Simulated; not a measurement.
# HfHBr3: one candidate of a structure search, part 3 of 4

The task: take a trial cell of HfHBr3 to zero force and stress.

DFT PBE, scalar-relativistic, plane waves, PAW. Earlier steps stand in the parts before.

**4. Final relaxation**

The end of the coarse run is made exact in the group found at a tolerance of 0.06 Å and reduced to its primitive cell.

Contents of input.yaml:

```yaml
crystal:
  lattice:
    - [5.287038387, 0.0, 0.0]
    - [0.0, 5.287038387, 0.0]
    - [0.0, 0.0, 5.947500864]
  atoms:
    - { symbol: Hf, position: [0.5, 0.5, 0.8272476063] }
    - { symbol: H, position: [0.0, 0.0, 0.109028592] }
    - { symbol: Br, position: [0.0, 0.0, 0.349820895] }
    - { symbol: Br, position: [0.5, 0.0, 0.8289519133] }
    - { symbol: Br, position: [0.0, 0.5, 0.8289519133] }
basis:
  ecutwfc: 420
kpoints:
  mp_grid: { grid: [8, 8, 6] }
hamiltonian:
  xc: pbe
scf:
  occupations: { method: gaussian, width: 0.1 }
output:
  forces: true
  stress: true
  eigenvalues: true
relax:
  adjacent_minimum: "off"
  f_tol: 0.01
  max_steps: 80
  cell: { stress_tol: 0.05 }
```

Launch:

```bash
$ dft run input.yaml --threads 1 --pin off --max-ram 2560MiB --backend cpu --events-out ev --progress --plain --runs-dir out
```

The log of the run:

```text
Warning: RAYON_NUM_THREADS=1 ignored (pool sized by the plan → 1); use --threads N
Engine: dft, x86_64-unknown-linux-gnu
Pseudopotentials: kind: paw
Pseudopotential: Hf, paw, valence charge 26, recommended cutoff 420 eV (normal), Hf.paw
Pseudopotential: H, paw, valence charge 1, recommended cutoff 420 eV (normal), H.paw
Pseudopotential: Br, paw, valence charge 7, recommended cutoff 420 eV (normal), Br.paw
Functional definition: PBE
  parameter kappa = 0.804
  parameter beta = 0.06672455060314922
  exchange = pbe_x(kappa = kappa, mu = beta*pi^2/3)
  correlation = pbe_c(beta = beta)
Crystal: 5 atoms, lattice volume = 166.249 Å³
Basis set: ecut = 420 eV, 3251 PW (Γ), exchange–correlation on 72×72×80 points (8 copies of the dense FFT grid, shifted against one another)
Bands: 29, of which v1, the nominal top of the filled ones, is band 24 counted from 1 (23 counted from 0)
Symmetry: 8 space group operations
Space group: P4mm (ITA 99), of the structure as read, at distance tolerance 5.5e-5 Å
k-points: 60 of 384 (time reversal used)
Non-local potential: Hf, projectors of the file, l = 0: 3, l = 1: 2, l = 2: 2, l = 3: 3
Non-local potential: H, projectors of the file, l = 0: 2, l = 1: 1
Non-local potential: Br, projectors of the file, l = 0: 2, l = 1: 2, l = 2: 2
PAW form: soft (Blöchl's): semilocal exchange-correlation on the pseudo side does not see the compensation charge
PAW one-centre angular grid: Hf, 590 points (default); XC on 64 Gauss nodes
PAW one-centre angular grid: H, 110 points (default); XC on 64 Gauss nodes
PAW one-centre angular grid: Br, 110 points (default); XC on 64 Gauss nodes
Initial density: superposition of atomic densities (neutral atoms: chi_scale 0, normalization atom), corrected by the library's trained network
Initial wavefunctions: pseudopotential atomic-orbital guess
Functional: x = pbe(κ = 0.804, μ = 0.2195149727645171), c = pbe(β = 0.06672455060314922)
SCF iter   1: F=—  HF=-24087.608698 eV  |F-HF|=—  |Δ(HF+E_count)|=         —  Δρ=5.47e-3  dr2=9.30e-2  ethr=1.77e-3  ⟨swp⟩=6.6  Hψ=7648  notcnv=0
preconditioner: auto → LDOS  [metal: Δε(μ)=0.003 eV  Ē_g=10.966 eV  σ=0.100 eV  W_gap=0.01  n_scr=28 (ndim 8)  ℏωp=18.2 eV  f_vac=0.175  D(μ)=7.13/eV (n_scr^D=64)  β→1.0]
SCF iter   2: F=—  HF=-24087.603315 eV  |F-HF|=—  |Δ(HF+E_count)|=   5.38e-3  Δρ=7.23e-3  dr2=9.63e-2  ethr=1.94e-4  ⟨swp⟩=2.6  Hψ=3925  notcnv=0  defer=18
SCF iter   3: F=—  HF=-24087.590284 eV  |F-HF|=—  |Δ(HF+E_count)|=   1.30e-2  Δρ=1.48e-3  dr2=5.10e-3  ethr=1.94e-4  ⟨swp⟩=2.0  Hψ=2275  notcnv=0  defer=18
SCF iter   4: F=—  HF=-24087.591577 eV  |F-HF|=—  |Δ(HF+E_count)|=   1.29e-3  Δρ=9.53e-4  dr2=2.35e-3  ethr=1.06e-5  ⟨swp⟩=2.3  Hψ=3061  notcnv=0  defer=18
SCF iter   5: F=—  HF=-24087.590993 eV  |F-HF|=—  |Δ(HF+E_count)|=   5.85e-4  Δρ=5.06e-4  dr2=5.98e-4  ethr=4.89e-6  ⟨swp⟩=2.0  Hψ=3124  notcnv=0  defer=18
SCF iter   6: F=—  HF=-24087.590981 eV  |F-HF|=—  |Δ(HF+E_count)|=   1.17e-5  Δρ=2.20e-4  dr2=1.75e-4  ethr=1.24e-6  ⟨swp⟩=2.1  Hψ=2811  notcnv=0  defer=18
SCF iter   7: F=—  HF=-24087.590972 eV  |F-HF|=—  |Δ(HF+E_count)|=   9.21e-6  Δρ=9.82e-5  dr2=3.20e-5  ethr=3.65e-7  ⟨swp⟩=2.8  Hψ=3179  notcnv=0  defer=18
SCF iter   8: F=—  HF=-24087.590917 eV  |F-HF|=—  |Δ(HF+E_count)|=   5.51e-5  Δρ=5.73e-5  dr2=8.69e-6  ethr=6.66e-8  ⟨swp⟩=2.0  Hψ=2526  notcnv=0  defer=3
SCF iter   9: F=—  HF=-24087.590918 eV  |F-HF|=—  |Δ(HF+E_count)|=   9.72e-7  Δρ=1.47e-5  dr2=6.83e-7  ethr=1.81e-8  ⟨swp⟩=2.0  Hψ=2386  notcnv=0  defer=3
SCF iter  10: F=-24087.590918 eV  HF=-24087.590918 eV  |F-HF|=6.72e-8  |Δ(HF+E_count)|=   4.74e-7  Δρ=4.62e-6  dr2=5.65e-8  ethr=2.08e-10  ⟨swp⟩=5.8  Hψ=8663  notcnv=0
SCF 1 converged in 10 iterations: F = -24087.590918 eV  dr2 = 5.65e-8
relax step   1: F+E_penalty+E_count = -24087.59091807 eV  Δ(F+E_penalty+E_count) = +0.000e0 eV  max|allowed force component| = 8.435e-3 eV/Å  Δτ_max = 0.0000 Å  P = +0.126 GPa  Ω = 166.249 Å³  (10 SCF iters, dr2 threshold 1.00e-7 eV, accepted)
Crystal: 5 atoms, lattice volume = 167.897 Å³
Basis set: ecut = 420 eV, 3293 PW (Γ), exchange–correlation on 72×72×80 points (8 copies of the dense FFT grid, shifted against one another)
Initial density: handed on by an earlier stage of this run
Initial wavefunctions: those handed on with the density
iter 1 solved again at ethr=5.25e-6 eV; its pass at ethr=3.10e-3 eV (dr2=2.52e-3 eV) is discarded
SCF iter   1: F=—  HF=-24087.593103 eV  |F-HF|=—  |Δ(HF+E_count)|=         —  Δρ=9.66e-4  dr2=1.81e-3  ethr=5.25e-6  ⟨swp⟩=3.0  Hψ=9512  notcnv=0
preconditioner: auto → LDOS  [metal: Δε(μ)=0.004 eV  Ē_g=10.966 eV  σ=0.100 eV  W_gap=0.03  n_scr=28 (ndim 8)  ℏωp=18.1 eV  f_vac=0.175  D(μ)=8.40/eV (n_scr^D=80)  β→1.0]
SCF iter   2: F=—  HF=-24087.592694 eV  |F-HF|=—  |Δ(HF+E_count)|=   4.09e-4  Δρ=4.07e-4  dr2=3.76e-4  ethr=3.77e-6  ⟨swp⟩=2.1  Hψ=2616  notcnv=0
SCF iter   3: F=—  HF=-24087.592710 eV  |F-HF|=—  |Δ(HF+E_count)|=   1.57e-5  Δρ=2.78e-4  dr2=2.62e-4  ethr=7.84e-7  ⟨swp⟩=2.0  Hψ=3034  notcnv=0
SCF iter   4: F=—  HF=-24087.592656 eV  |F-HF|=—  |Δ(HF+E_count)|=   5.38e-5  Δρ=1.32e-4  dr2=6.69e-5  ethr=5.45e-7  ⟨swp⟩=2.0  Hψ=2701  notcnv=0
SCF iter   5: F=—  HF=-24087.592576 eV  |F-HF|=—  |Δ(HF+E_count)|=   7.97e-5  Δρ=7.83e-5  dr2=1.88e-5  ethr=1.39e-7  ⟨swp⟩=2.0  Hψ=2725  notcnv=0
SCF iter   6: F=—  HF=-24087.592572 eV  |F-HF|=—  |Δ(HF+E_count)|=   4.17e-6  Δρ=1.98e-5  dr2=6.56e-7  ethr=3.92e-8  ⟨swp⟩=2.0  Hψ=3224  notcnv=0
SCF iter   7: F=-24087.592573 eV  HF=-24087.592573 eV  |F-HF|=1.58e-7  |Δ(HF+E_count)|=   6.99e-7  Δρ=8.56e-6  dr2=1.57e-7  ethr=3.30e-10  ⟨swp⟩=7.1  Hψ=8258  notcnv=0
SCF 2 converged in 7 iterations: F = -24087.592573 eV  dr2 = 1.57e-7
relax step   2: F+E_penalty+E_count = -24087.59257305 eV  Δ(F+E_penalty+E_count) = -1.655e-3 eV  max|allowed force component| = 2.261e-2 eV/Å  Δτ_max = 0.0153 Å  P = +0.068 GPa  Ω = 167.897 Å³  energy of the carried Pulay correction = -2.365e-4 eV  (7 SCF iters, dr2 threshold 1.58e-7 eV, accepted)
Crystal: 5 atoms, lattice volume = 176.935 Å³
Basis set: ecut = 420 eV, 3445 PW (Γ), exchange–correlation on 72×72×80 points (8 copies of the dense FFT grid, shifted against one another)
iter 1 solved again at ethr=1.32e-4 eV; its pass at ethr=3.10e-3 eV (dr2=6.31e-2 eV) is discarded
SCF iter   1: F=—  HF=-24087.615105 eV  |F-HF|=—  |Δ(HF+E_count)|=         —  Δρ=5.48e-3  dr2=6.18e-2  ethr=1.32e-4  ⟨swp⟩=2.1  Hψ=10094  notcnv=0
preconditioner: auto → LDOS  [metal: Δε(μ)=0.005 eV  Ē_g=10.944 eV  σ=0.100 eV  W_gap=0.03  n_scr=28 (ndim 8)  ℏωp=17.7 eV  f_vac=0.203  D(μ)=9.33/eV (n_scr^D=82)  β→1.0]
SCF iter   2: F=—  HF=-24087.608621 eV  |F-HF|=—  |Δ(HF+E_count)|=   6.48e-3  Δρ=3.44e-3  dr2=2.83e-2  ethr=1.29e-4  ⟨swp⟩=3.2  Hψ=3630  notcnv=0
SCF iter   3: F=—  HF=-24087.603353 eV  |F-HF|=—  |Δ(HF+E_count)|=   5.27e-3  Δρ=1.22e-3  dr2=6.17e-3  ethr=5.90e-5  ⟨swp⟩=2.1  Hψ=3392  notcnv=0
SCF iter   4: F=—  HF=-24087.602548 eV  |F-HF|=—  |Δ(HF+E_count)|=   8.05e-4  Δρ=7.51e-4  dr2=2.27e-3  ethr=1.28e-5  ⟨swp⟩=2.5  Hψ=2760  notcnv=0
SCF iter   5: F=—  HF=-24087.602546 eV  |F-HF|=—  |Δ(HF+E_count)|=   1.35e-6  Δρ=5.35e-4  dr2=1.03e-3  ethr=4.73e-6  ⟨swp⟩=2.0  Hψ=2668  notcnv=0
SCF iter   6: F=—  HF=-24087.602342 eV  |F-HF|=—  |Δ(HF+E_count)|=   2.04e-4  Δρ=1.53e-4  dr2=5.23e-5  ethr=2.14e-6  ⟨swp⟩=2.0  Hψ=3135  notcnv=0
SCF iter   7: F=—  HF=-24087.602421 eV  |F-HF|=—  |Δ(HF+E_count)|=   7.90e-5  Δρ=5.97e-5  dr2=1.12e-5  ethr=1.09e-7  ⟨swp⟩=2.0  Hψ=3218  notcnv=0
SCF iter   8: F=—  HF=-24087.602426 eV  |F-HF|=—  |Δ(HF+E_count)|=   5.36e-6  Δρ=1.97e-5  dr2=1.51e-6  ethr=2.34e-8  ⟨swp⟩=2.0  Hψ=2845  notcnv=0
SCF iter   9: F=—  HF=-24087.602429 eV  |F-HF|=—  |Δ(HF+E_count)|=   2.03e-6  Δρ=8.85e-6  dr2=2.95e-7  ethr=3.14e-9  ⟨swp⟩=2.1  Hψ=2590  notcnv=0
SCF iter  10: F=-24087.602429 eV  HF=-24087.602429 eV  |F-HF|=8.65e-9  |Δ(HF+E_count)|=   3.29e-7  Δρ=3.31e-6  dr2=3.57e-8  ethr=3.07e-10  ⟨swp⟩=7.0  Hψ=8507  notcnv=0
SCF 3 converged in 10 iterations: F = -24087.602429 eV  dr2 = 3.57e-8
relax step   3: F+E_penalty+E_count = -24087.60242886 eV  Δ(F+E_penalty+E_count) = -9.856e-3 eV  max|allowed force component| = 5.269e-2 eV/Å  Δτ_max = 0.0755 Å  P = -0.101 GPa  Ω = 176.935 Å³  energy of the carried Pulay correction = -1.483e-3 eV  (10 SCF iters, dr2 threshold 1.47e-7 eV, accepted)
[... from here on, the SCF cycles and remarks between the steps are left out ...]
relax step   4: F+E_penalty+E_count = -24087.61438941 eV  Δ(F+E_penalty+E_count) = -1.196e-2 eV  max|allowed force component| = 1.128e-1 eV/Å  Δτ_max = 0.0361 Å  P = +0.006 GPa  Ω = 183.976 Å³  energy of the carried Pulay correction = -2.383e-3 eV  (10 SCF iters, dr2 threshold 2.34e-7 eV, accepted)
relax step   5: F+E_penalty+E_count = -24087.61978648 eV  Δ(F+E_penalty+E_count) = -5.397e-3 eV  max|allowed force component| = 2.131e-1 eV/Å  Δτ_max = 0.0390 Å  P = -0.094 GPa  Ω = 190.823 Å³  energy of the carried Pulay correction = -3.218e-3 eV  (9 SCF iters, dr2 threshold 5.00e-7 eV, accepted)
relax step   6: F+E_penalty+E_count = -24087.60442447 eV  Δ(F+E_penalty+E_count) = +1.536e-2 eV  max|allowed force component| = 6.379e-1 eV/Å  Δτ_max = 0.0763 Å  P = -0.012 GPa  Ω = 199.318 Å³  energy of the carried Pulay correction = -4.228e-3 eV  (9 SCF iters, dr2 threshold 5.00e-7 eV, rejected (line search))
relax step   7: F+E_penalty+E_count = -24087.62086236 eV  Δ(F+E_penalty+E_count) = -1.076e-3 eV  max|allowed force component| = 5.025e-3 eV/Å  Δτ_max = 0.0140 Å  P = +0.007 GPa  Ω = 191.218 Å³  energy of the carried Pulay correction = -3.263e-3 eV  (13 SCF iters, accepted)
relax step   8: F+E_penalty+E_count = -24087.63132411 eV  Δ(F+E_penalty+E_count) = -1.046e-2 eV  max|allowed force component| = 1.171e-2 eV/Å  Δτ_max = 0.0000 Å  P = +0.079 GPa  Ω = 191.218 Å³  stress off target by 1.91e-1 GPa  SCF on the basis re-selected at this cell (its energy is not comparable with the rows above)  (11 SCF iters)
relax step   9: F+E_penalty+E_count = -24087.63567178 eV  Δ(F+E_penalty+E_count) = -4.348e-3 eV  max|allowed force component| = 3.309e-2 eV/Å  Δτ_max = 0.0224 Å  P = +0.052 GPa  Ω = 195.261 Å³  energy of the carried Pulay correction = -5.208e-4 eV  (9 SCF iters, dr2 threshold 9.13e-8 eV, accepted)
relax step  10: F+E_penalty+E_count = -24087.64044348 eV  Δ(F+E_penalty+E_count) = -4.772e-3 eV  max|allowed force component| = 6.308e-2 eV/Å  Δτ_max = 0.0320 Å  P = +0.068 GPa  Ω = 201.129 Å³  energy of the carried Pulay correction = -1.348e-3 eV  (10 SCF iters, dr2 threshold 6.85e-8 eV, accepted)
relax step  11: F+E_penalty+E_count = -24087.64373014 eV  Δ(F+E_penalty+E_count) = -3.287e-3 eV  max|allowed force component| = 8.053e-2 eV/Å  Δτ_max = 0.0630 Å  P = +0.049 GPa  Ω = 208.955 Å³  energy of the carried Pulay correction = -2.589e-3 eV  (9 SCF iters, dr2 threshold 2.49e-7 eV, accepted)
relax step  12: F+E_penalty+E_count = -24087.64358986 eV  Δ(F+E_penalty+E_count) = +1.403e-4 eV  max|allowed force component| = 4.918e-2 eV/Å  Δτ_max = 0.0162 Å  P = +0.015 GPa  Ω = 213.881 Å³  energy of the carried Pulay correction = -3.455e-3 eV  (8 SCF iters, dr2 threshold 4.05e-7 eV, accepted)
relax step  13: F+E_penalty+E_count = -24087.64387756 eV  Δ(F+E_penalty+E_count) = -2.877e-4 eV  max|allowed force component| = 2.745e-2 eV/Å  Δτ_max = 0.0140 Å  P = -0.011 GPa  Ω = 212.871 Å³  energy of the carried Pulay correction = -3.272e-3 eV  (8 SCF iters, dr2 threshold 1.51e-7 eV, accepted)
relax step  14: F+E_penalty+E_count = -24087.64387769 eV  Δ(F+E_penalty+E_count) = -1.321e-7 eV  max|allowed force component| = 6.386e-4 eV/Å  Δτ_max = 0.0020 Å  P = +0.000 GPa  Ω = 212.972 Å³  energy of the carried Pulay correction = -3.290e-3 eV  (6 SCF iters, dr2 threshold 4.71e-8 eV, accepted)
Basis set: ecut = 420 eV, 4185 PW (Γ), exchange–correlation on 72×72×108 points (8 copies of the dense FFT grid, shifted against one another)
iter 1 solved again at ethr=4.48e-7 eV; its pass at ethr=3.10e-3 eV (dr2=2.15e-4 eV) is discarded
SCF iter   1: F=—  HF=-24087.647458 eV  |F-HF|=—  |Δ(HF+E_count)|=         —  Δρ=2.09e-4  dr2=9.93e-6  ethr=4.48e-7  ⟨swp⟩=4.2  Hψ=13912  notcnv=0
SCF iter   2: F=—  HF=-24087.648417 eV  |F-HF|=—  |Δ(HF+E_count)|=   9.59e-4  Δρ=5.67e-5  dr2=8.94e-6  ethr=2.07e-8  ⟨swp⟩=2.4  Hψ=3253  notcnv=0
SCF iter   3: F=—  HF=-24087.648408 eV  |F-HF|=—  |Δ(HF+E_count)|=   8.51e-6  Δρ=2.83e-5  dr2=1.39e-6  ethr=1.86e-8  ⟨swp⟩=2.0  Hψ=3197  notcnv=0
SCF iter   4: F=—  HF=-24087.648510 eV  |F-HF|=—  |Δ(HF+E_count)|=   1.02e-4  Δρ=8.41e-6  dr2=1.12e-7  ethr=2.89e-9  ⟨swp⟩=2.0  Hψ=3161  notcnv=0
SCF iter   5: F=—  HF=-24087.648510 eV  |F-HF|=—  |Δ(HF+E_count)|=   3.17e-7  Δρ=1.65e-6  dr2=1.12e-8  ethr=2.34e-10  ⟨swp⟩=2.9  Hψ=3336  notcnv=0
SCF iter   6: F=—  HF=-24087.648510 eV  |F-HF|=—  |Δ(HF+E_count)|=   1.49e-8  Δρ=9.46e-7  dr2=5.31e-9  ethr=2.33e-11  ⟨swp⟩=2.0  Hψ=2773  notcnv=0
SCF iter   7: F=—  HF=-24087.648510 eV  |F-HF|=—  |Δ(HF+E_count)|=  1.31e-10  Δρ=6.17e-7  dr2=1.87e-9  ethr=1.11e-11  ⟨swp⟩=2.0  Hψ=2125  notcnv=0
SCF iter   8: F=—  HF=-24087.648510 eV  |F-HF|=—  |Δ(HF+E_count)|=  2.26e-10  Δρ=3.08e-7  dr2=4.12e-10  ethr=3.90e-12  ⟨swp⟩=2.0  Hψ=2373  notcnv=0
SCF iter   9: F=—  HF=-24087.648510 eV  |F-HF|=—  |Δ(HF+E_count)|=  2.18e-11  Δρ=1.84e-7  dr2=1.28e-10  ethr=1.00e-12  ⟨swp⟩=2.0  Hψ=2380  notcnv=0
SCF iter  10: F=-24087.648510 eV  HF=-24087.648510 eV  |F-HF|=1.46e-11  |Δ(HF+E_count)|=  7.28e-12  Δρ=6.08e-8  dr2=1.20e-11  ethr=1.00e-12  ⟨swp⟩=5.0  Hψ=7088  notcnv=0
SCF 15 converged in 10 iterations: F = -24087.648510 eV  dr2 = 1.20e-11
relax step  15: F+E_penalty+E_count = -24087.64851044 eV  Δ(F+E_penalty+E_count) = -4.633e-3 eV  max|allowed force component| = 8.576e-3 eV/Å  Δτ_max = 0.0000 Å  P = +0.011 GPa  Ω = 212.972 Å³  stress off target by 4.18e-2 GPa  SCF on the basis re-selected at this cell (its energy is not comparable with the rows above)  (10 SCF iters)
basis re-selected at this cell: Δ(F+E_penalty+E_count) = -4.633e-3 eV, ΔP = +0.010 GPa vs the last step (what re-selecting the basis moved, of the pressure what is left beyond the Pulay correction that the steps carried, after the strain that the cell walked since its last selection, with what the two solves' SCF thresholds leave and, on support functions, any second-order correction that the steps lacked; it is no measure of the basis error at this ecutwfc). The dense FFT grid was sized anew with the basis: this SCF ran on 36×36×54 points, the steps before it on 36×36×48, so part of this shift can come from that change (see relax.cell in the input reference). This SCF's stress stands 4.18e-2 GPa from its target on what of the cell is left free (relax.cell.stress_tol is 5.00e-2 GPa) and its largest allowed force component is 8.58e-3 eV/Å (relax.f_tol is 1.00e-2 eV/Å): within both
SCF converged after 10 iterations
Free energy (F): -24087.648510 eV
Harris-Foulkes:  -24087.648510 eV  (|F-HF|=1.46e-11)
Internal energy: -24087.597988 eV  (E = F + TS)
E sigma→0 (E₀):  -24087.623249 eV
Entropy (-TS):   -0.050522 eV (-10.104 meV/atom)
Fermi energy:    2.722364 eV
--- Per-component energies (eV) ---
  E_band       = -580.068249
  E_kinetic    = 831.932460
  E_local      = -11131.263492  (includes V_loc(G=0)·N_el)
  E_nonlocal   = -1032.154789
  E_hartree    = 4971.332873
  E_xc         = -1097.577406
  E_vxc        = -581.776004  (∫ρ·V_xc dr)
  E_paw        = -13666.706478  (= ΣΔE_a)
  E_vpaw       = 1390.528826  (= ΣTr[D̂ρ^β])
  E_aug_tail   = -0.001109  (compensation charges beyond the density's cutoff)
  E_ewald      = -2963.160048
  E_smearing   = -0.050522  (= −TS)
  E_closure    = -0.000000  (closes the sum)
  Σ components = -24087.648510   (vs F -24087.648510, Δ=0.00e0)
--- Forces (eV/Å), atoms counted from 1 ---
  atom   1  Hf    -0.00000000     0.00000000    -0.00009431
  atom   2  H     -0.00000000    -0.00000000     0.00857666
  atom   3  Br    -0.00000000     0.00000000    -0.00839503
  atom   4  Br     0.00000000    -0.00000000    -0.00004312
  atom   5  Br     0.00000000     0.00000000    -0.00004312
  max |Σ_I F_I| component: 1.08e-6 eV/Å
--- Stress (GPa, compression-positive) ---
       -0.004896       0.000000       0.000000
        0.000000      -0.004896      -0.000000
        0.000000      -0.000000       0.041795
  P = ⅓ Tr σ = 0.0107 GPa (0.107 kbar)
--- Band table (eV; the first three rows and the last of 60) ---
  k-point 0: bands = ["-61.2629", "-30.0332", "-30.0332", "-29.6750", "-14.5662", "-14.1370", "-13.6678", "-11.2446", "-11.2422", "-11.2422", "-11.2281", "-11.2040", "-11.2040", "-11.1859", "-4.3420", "-3.1418", "-3.1418", "-2.1521", "-1.4786", "-1.3220", "-1.3220", "-0.5138", "-0.5138", "1.9627", "2.2603", "2.6618", "2.6618", "3.5951", "3.7842"]
  k-point 1: bands = ["-61.2629", "-30.0332", "-30.0332", "-29.6750", "-14.5659", "-14.1370", "-13.6683", "-11.2446", "-11.2421", "-11.2421", "-11.2281", "-11.2040", "-11.2040", "-11.1859", "-4.3323", "-3.1413", "-3.1413", "-2.1767", "-1.4792", "-1.3205", "-1.3205", "-0.5183", "-0.5183", "1.9627", "2.3060", "2.6651", "2.6651", "3.5951", "3.7855"]
  k-point 2: bands = ["-61.2629", "-30.0332", "-30.0332", "-29.6750", "-14.5653", "-14.1370", "-13.6693", "-11.2446", "-11.2421", "-11.2421", "-11.2281", "-11.2040", "-11.2040", "-11.1859", "-4.3122", "-3.1405", "-3.1405", "-2.2258", "-1.4805", "-1.3175", "-1.3175", "-0.5273", "-0.5273", "1.9629", "2.4005", "2.6716", "2.6716", "3.5952", "3.7883"]
  k-point 59: bands = ["-61.2629", "-30.0407", "-30.0407", "-29.6745", "-14.0956", "-14.0956", "-13.6609", "-11.2429", "-11.2282", "-11.2162", "-11.2162", "-11.1949", "-11.1949", "-11.1849", "-5.2033", "-4.3446", "-3.8906", "-3.2704", "-2.1880", "-2.1880", "-0.6520", "-0.6356", "-0.6356", "2.8675", "4.2870", "4.2870", "4.4354", "4.8163", "5.0520"]
--- Relaxed structure (13 steps of the walk, 12 accepted, 2 SCFs on fresh bases) ---
  F+E_penalty+E_count = -24087.64851044 eV   max|allowed force component| = 8.576e-3 eV/Å   (the final SCF, on the basis selected at the relaxed cell)
  cell:  # Å, volume = 212.9718 Å³
    - [5.264210082309401, 4.6295610010947147e-35, 4.6110427570903356e-32]
    - [4.6295610010947147e-35, 5.264210082309401, 0.0]
    - [5.187059138660216e-32, 0.0, 7.685208631906244]
  atoms:
    - { symbol: Hf, position: [0.5, 0.5, 0.812821600352459] }
    - { symbol: H, position: [3.867421705375886e-34, -2.0590230357872116e-84, 0.15830960471236566] }
    - { symbol: Br, position: [1.6020935641792255e-34, -8.236092143148846e-84, 0.34482537049960044] }
    - { symbol: Br, position: [0.5, -6.6819117752304884e-52, 0.8140221721677874] }
    - { symbol: Br, position: [-2.609823080256777e-34, 0.5, 0.8140221721677874] }
```

Run time: 17 min. Hardware: 1 thread of Intel Xeon at 2.50GHz (Skylake/Cascade Lake), shared host; peak memory 0.62 GiB.

The steps of the relaxation:

```csv
step,E - E(step 1) (eV/cell),largest force component (eV/Å),pressure (GPa),volume (Å³)
1,0.0000,0.0084,0.13,166.25
2,-0.0017,0.0226,0.07,167.90
3,-0.0115,0.0527,-0.10,176.93
4,-0.0235,0.1128,0.01,183.98
5,-0.0289,0.2131,-0.09,190.82
6,-0.0135,0.6379,-0.01,199.32
7,-0.0299,0.0050,0.01,191.22
8,-0.0404,0.0117,0.08,191.22
9,-0.0448,0.0331,0.05,195.26
10,-0.0495,0.0631,0.07,201.13
11,-0.0528,0.0805,0.05,208.96
12,-0.0527,0.0492,0.01,213.88
13,-0.0530,0.0275,-0.01,212.87
14,-0.0530,0.0006,0.00,212.97
15,-0.0576,0.0086,0.01,212.97
```

Step 1 is the start. Steps 8, 15 each repeat the geometry before them on a plane-wave basis chosen anew, so the energy can jump there without any move. Step 6 was tried and not accepted.

|  | before | after | change |
| --- | --- | --- | --- |
| a (Å) | 5.287 | 5.264 | -0.4 % |
| b (Å) | 5.287 | 5.264 | -0.4 % |
| c (Å) | 5.948 | 7.685 | +29.2 % |
| volume (Å³/atom) | 33.25 | 42.59 | +28.1 % |
| shortest distance (Å) | 1.432 | 1.433 | +0.1 % |
| space group (0.01 Å) | P4mm | P4mm | same |

The end holds layers, chains or molecules that no bond joins, and this functional has no dispersion term, so the space between them comes out too large.

Forces and stress were held to the start's 8 operations: a distortion of lower symmetry was not tested.

(Continued in part 4 of 4.)
